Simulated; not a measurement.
# F₂H₃N₂Ta: one molecule under many settings

How do the results and run time of F₂H₃N₂Ta respond when the settings are drawn wide?

Program: an electronic-structure code, Gaussian basis. Level of theory: the settings change from run to run. These are calculated values, not measurements.

**1. The molecule**

The structure was relaxed beforehand with PBE0-D4 in a triple-zeta def2 set. Ta takes a core potential in def2 sets; no spin-orbit term is included.

SMILES `[NH]=[Ta]([NH2])([F])[F]`, 8 atoms, charge 0, spin multiplicity 1.

Atoms are counted from 1 here; the program's logs count them from 0.

Bond lengths: N1–Ta2 1.760 Å, N1–H6 1.006 Å, Ta2–N3 1.965 Å, Ta2–F4 1.890 Å, Ta2–F5 1.890 Å, N3–H7 1.008 Å, N3–H8 1.011 Å. Angles: Ta2–N1–H6 172.6°, N1–Ta2–N3 103.6°, N1–Ta2–F4 111.4°, N1–Ta2–F5 111.4°, N3–Ta2–F4 110.5°, N3–Ta2–F5 110.5°, F4–Ta2–F5 109.5°, Ta2–N3–H7 126.0°, Ta2–N3–H8 123.4°, H7–N3–H8 110.6°.

**2. SVWN5/def2-mTZVP**

Options: a grid of angular degree 23.

The input, in.yaml:

```yaml
crystal:
  periodic: [false, false, false]
  atoms:
    - {symbol: N, position_ang: [-0.060015, 1.646238, 0.372148]}
    - {symbol: Ta, position_ang: [-0.338797, 0.161809, -0.531935]}
    - {symbol: N, position_ang: [0.566869, -1.209971, 0.544467]}
    - {symbol: F, position_ang: [-2.184050, -0.221383, -0.674617]}
    - {symbol: F, position_ang: [0.421391, 0.254850, -2.259805]}
    - {symbol: H, position_ang: [0.031165, 2.554165, 0.794712]}
    - {symbol: H, position_ang: [1.063243, -1.053878, 1.407202]}
    - {symbol: H, position_ang: [0.592296, -2.188930, 0.291929]}
basis:
  gaussian: {orbitals: def2-mTZVP, final_grid: {core_spheres: 8, valence_spheres: 7, degree: 23}}
hamiltonian: {xc: {name: SVWN5}}
```

Run with:

```sh
dft run in.yaml --threads 4 --pin off --events-out ev --progress --plain --max-ram 10444MiB
```

Log:

```text
Functional definition: SVWN5
  name "SVWN5"
  cite "Dirac, Proc. Camb. Phil. Soc. 26, 376 (1930) doi:10.1017/S0305004100016108"
  cite "Slater, Phys. Rev. 81, 385 (1951) doi:10.1103/PhysRev.81.385"
  cite "Vosko, Wilk & Nusair, Can. J. Phys. 58, 1200 (1980) doi:10.1139/p80-159"
  exchange = slater_x
  correlation = vwn5_c
1031 factors; their error is unknown
mean field evaluation 1: about -9934.6209 eV, gradient 1.2e2 eV
mean field evaluation 2: about -9723.6939 eV, gradient 3.0e2 eV
mean field evaluation 4: about -9956.8346 eV, gradient 4.9e1 eV
mean field evaluation 8: about -9961.6860 eV, gradient 1.7e0 eV
mean field evaluation 16: about -9961.6786 eV, gradient 1.9e-4 eV
mean field -9961.67864652 eV, -366.0849379914 hartree, gradient 5.6e-5 eV, S^2 0.000000; 0 other end points of the search recorded, 0 dependent functions left out
reference -9961.67868532 eV, -366.0849394171 hartree; 24, 24 occupied and 97, 97 virtual orbitals, 1031 factors
Total energy: -9961.67868532 eV, -366.0849394171 hartree
```

Run time: 0.45 s. Hardware: 4 threads of Arm Neoverse V1, shared host.

**3. wB97M-V/x2c-TZVPPall**

This run has charge +1, multiplicity 2, a grid of angular degree 23, finite nuclei, relativity set to scalar.

Edit in.yaml of step 2 so:

```diff
@@ -12,3 +12,6 @@
 basis:
-  gaussian: {orbitals: def2-mTZVP, final_grid: {core_spheres: 8, valence_spheres: 7, degree: 23}}
-hamiltonian: {xc: {name: SVWN5}}
+  gaussian: {orbitals: x2c-TZVPPall, final_grid: {core_spheres: 8, valence_spheres: 7, degree: 23}, nuclear_model: gaussian}
+total_charge: 1
+magnetization: {spin_polarized: true, initial_magnetization: 1}
+hamiltonian: {xc: {name: wB97M-V}, pseudopotentials: {relativity: scalar}}
+output: {forces: true}
```

Launched as before.

Log:

```text
Functional definition: wB97M-V
  name "wB97M-V"
  cite "Mardirossian & Head-Gordon, J. Chem. Phys. 144, 214110 (2016) doi:10.1063/1.4952647"
  cite "Becke, J. Chem. Phys. 107, 8554 (1997) doi:10.1063/1.475007"
  cite "Vydrov & Van Voorhis, J. Chem. Phys. 133, 244103 (2010) doi:10.1063/1.3521275"
  # Of w^i u^j: cxij and so on, Table III.
  parameter omega = 0.3/bohr
  parameter cx = 0.15
  parameter cx01 = 1.007
  parameter cx10 = 0.259
  parameter css00 = 0.443
  parameter css04 = -1.437
  parameter css10 = -4.535
  parameter css20 = -3.390
  parameter css43 = 4.278
  parameter cos00 = 1.000
  parameter cos10 = 1.358
  parameter cos20 = 2.924
  parameter cos21 = -8.812
  parameter cos60 = -1.390
  parameter cos61 = 9.142
  parameter b = 6.0
  parameter c = 0.01
  gx(w, u) = 1 - cx + cx01*u + cx10*w
  gss(w, u) = css00 + css04*u^4 + css10*w + css20*w^2 + css43*w^4*u^3
  gos(w, u) = cos00 + cos10*w + (cos20 + cos21*u)*w^2 + (cos60 + cos61*u)*w^6
  exchange = spin_sum(e_x_unif_sr(omega)*gx(b97_w, b97_u_x)) + cx*exact_x_sr(omega) + exact_x_lr(omega)
  correlation = spin_sum(e_c_pw_mod_same_spin*gss(b97_w, b97_u_same))
      + integral(e_c_pw_mod_opposite_spin*gos(b97_w_opposite, b97_u_opposite)) + vv10(b, c)
1727 factors; their error is unknown
280 factors; integrals over basis functions are off by at most 7.3e-5 eV
mean field evaluation 1: about -433068.0717 eV, gradient 7.6e1 eV
mean field evaluation 2: about -433040.1818 eV, gradient 1.3e2 eV
mean field evaluation 4: about -433085.5608 eV, gradient 4.5e0 eV
mean field evaluation 8: about -433085.6956 eV, gradient 5.8e-1 eV
mean field evaluation 16: about -433086.0935 eV, gradient 2.5e-1 eV
mean field evaluation 32: about -433086.0935 eV, gradient 5.7e-4 eV
mean field evaluation 64: about -433086.0308 eV, gradient 2.7e-1 eV
mean field -433086.09354550 eV, -15915.6203814996 hartree, gradient 6.0e-7 eV, S^2 0.755267; 4 other end points of the search recorded, 0 dependent functions left out
the calculation of the forces begins
reference -433086.09362089 eV, -15915.6203842698 hartree; 54, 53 occupied and 209, 210 virtual orbitals, 1727 factors
Total energy: -433086.09362089 eV, -15915.6203842698 hartree
Relativity: scalar
Atom 0 at    -0.060015     1.646238     0.372148 Å, force     0.785687     4.335289     2.593710 eV/Å
Atom 1 at    -0.338797     0.161809    -0.531935 Å, force    -1.365987    -6.346642    -4.151263 eV/Å
Atom 2 at     0.566869    -1.209971     0.544467 Å, force    -0.863049     1.296988    -1.028988 eV/Å
Atom 3 at    -2.184050    -0.221383    -0.674617 Å, force     1.957429     0.427023     0.325231 eV/Å
Atom 4 at     0.421391     0.254850    -2.259805 Å, force    -0.660912    -0.051591     1.917995 eV/Å
Atom 5 at     0.031165     2.554165     0.794712 Å, force     0.062229     0.481378     0.246876 eV/Å
Atom 6 at     1.063243    -1.053878     1.407202 Å, force     0.104542     0.012293     0.175554 eV/Å
Atom 7 at     0.592296    -2.188930     0.291929 Å, force    -0.019941    -0.154737    -0.079116 eV/Å
Dipole moment:     0.445254     0.287782     0.818151 e Å
```

Wall time 1.7 min (4 threads of Arm Neoverse V1, shared host); peak memory 2.5 GiB.

Largest force 7.706 eV/Å, ⟨S²⟩ 0.755.

**4. PBE0/def2-mTZVP**

Options: D3(BJ) dispersion.

Edit in.yaml of step 3 so:

```diff
@@ -12,6 +12,3 @@
 basis:
-  gaussian: {orbitals: x2c-TZVPPall, final_grid: {core_spheres: 8, valence_spheres: 7, degree: 23}, nuclear_model: gaussian}
-total_charge: 1
-magnetization: {spin_polarized: true, initial_magnetization: 1}
-hamiltonian: {xc: {name: wB97M-V}, pseudopotentials: {relativity: scalar}}
-output: {forces: true}
+  gaussian: {orbitals: def2-mTZVP}
+hamiltonian: {xc: {name: PBE0}, dispersion: d3bj}
```

Launched as before.

Log:

```text
Functional definition: PBE0
  name "PBE0"
  cite "Adamo & Barone, J. Chem. Phys. 110, 6158 (1999) doi:10.1063/1.478522"
  cite "Perdew, Burke & Ernzerhof, Phys. Rev. Lett. 77, 3865 (1996) doi:10.1103/PhysRevLett.77.3865"
  parent pbe
  parameter a = 0.25
  parameter kappa = 0.804
  parameter beta = 0.06672455060314922
  exchange = (1 - a)*pbe_x(kappa = kappa, mu = beta*pi^2/3) + a*exact_x
  correlation = pbe_c(beta = beta)
1105 factors; their error is unknown
mean field evaluation 1: about -9994.2370 eV, gradient 1.0e2 eV
mean field evaluation 2: about -9885.0255 eV, gradient 2.4e2 eV
mean field evaluation 4: about -10012.7340 eV, gradient 2.3e1 eV
mean field evaluation 8: about -10013.7777 eV, gradient 2.5e-1 eV
mean field evaluation 16: about -10013.8153 eV, gradient 1.3e-4 eV
mean field -10013.81529600 eV, -368.0009245200 hartree, gradient 3.5e-5 eV, S^2 0.000000; 0 other end points of the search recorded, 0 dependent functions left out
reference -10013.81532519 eV, -368.0009255931 hartree; 24, 24 occupied and 97, 97 virtual orbitals, 1105 factors
Total energy: -10013.94522788 eV, -368.0056994288 hartree
```

Wall time 1.2 s (4 threads of Arm Neoverse V1, shared host).

**5. LC-wPBE/def2-mTZVPP**

Edit in.yaml of step 4 so:

```diff
@@ -12,3 +12,4 @@
 basis:
-  gaussian: {orbitals: def2-mTZVP}
-hamiltonian: {xc: {name: PBE0}, dispersion: d3bj}
+  gaussian: {orbitals: def2-mTZVPP}
+hamiltonian: {xc: {name: LC-wPBE}}
+output: {forces: true}
```

The command is unchanged.

Log:

```text
Functional definition: LC-wPBE
  name "LC-wPBE"
  cite "Vydrov & Scuseria, J. Chem. Phys. 125, 234109 (2006) doi:10.1063/1.2409292"
  cite "Heyd & Scuseria, J. Chem. Phys. 120, 7274 (2004) doi:10.1063/1.1668634"
  cite "Ernzerhof & Perdew, J. Chem. Phys. 109, 3313 (1998) doi:10.1063/1.476928"
  cite "Perdew, Burke & Ernzerhof, Phys. Rev. Lett. 77, 3865 (1996) doi:10.1103/PhysRevLett.77.3865"
  parent pbe
  parameter omega = 0.4/bohr
  exchange = pbe_x_sr(omega) + exact_x_lr(omega)
  correlation = pbe_c
1123 factors; their error is unknown
449 factors; integrals over basis functions are off by at most 2.0e-5 eV
mean field evaluation 1: about -10004.7575 eV, gradient 9.0e1 eV
mean field evaluation 2: about -9981.8785 eV, gradient 1.4e2 eV
mean field evaluation 4: about -10018.7023 eV, gradient 7.4e0 eV
mean field evaluation 8: about -10018.7951 eV, gradient 2.9e-1 eV
mean field evaluation 16: about -10018.7844 eV, gradient 2.6e-4 eV
mean field -10018.78435498 eV, -368.1835340697 hartree, gradient 7.5e-5 eV, S^2 0.000000; 0 other end points of the search recorded, 0 dependent functions left out
the calculation of the forces begins
reference -10018.78435499 eV, -368.1835340699 hartree; 24, 24 occupied and 123, 123 virtual orbitals, 1123 factors
Total energy: -10018.78435499 eV, -368.1835340699 hartree
Atom 0 at    -0.060015     1.646238     0.372148 Å, force    -0.030830    -0.105277    -0.082105 eV/Å
Atom 1 at    -0.338797     0.161809    -0.531935 Å, force     0.150570     0.242889     0.320819 eV/Å
Atom 2 at     0.566869    -1.209971     0.544467 Å, force     0.040104    -0.119725     0.029830 eV/Å
Atom 3 at    -2.184050    -0.221383    -0.674617 Å, force    -0.234595    -0.046602    -0.018135 eV/Å
Atom 4 at     0.421391     0.254850    -2.259805 Å, force     0.096234     0.013800    -0.219736 eV/Å
Atom 5 at     0.031165     2.554165     0.794712 Å, force    -0.010319    -0.019316    -0.022734 eV/Å
Atom 6 at     1.063243    -1.053878     1.407202 Å, force    -0.004359     0.023887    -0.000012 eV/Å
Atom 7 at     0.592296    -2.188930     0.291929 Å, force    -0.006805     0.010343    -0.007927 eV/Å
Dipole moment:     0.256523    -0.262228     0.342751 e Å
```

Wall time 2 s (4 threads of Arm Neoverse V1, shared host).

Largest force 0.430 eV/Å, dipole 2.41 D.

[end of part 1 of 2]
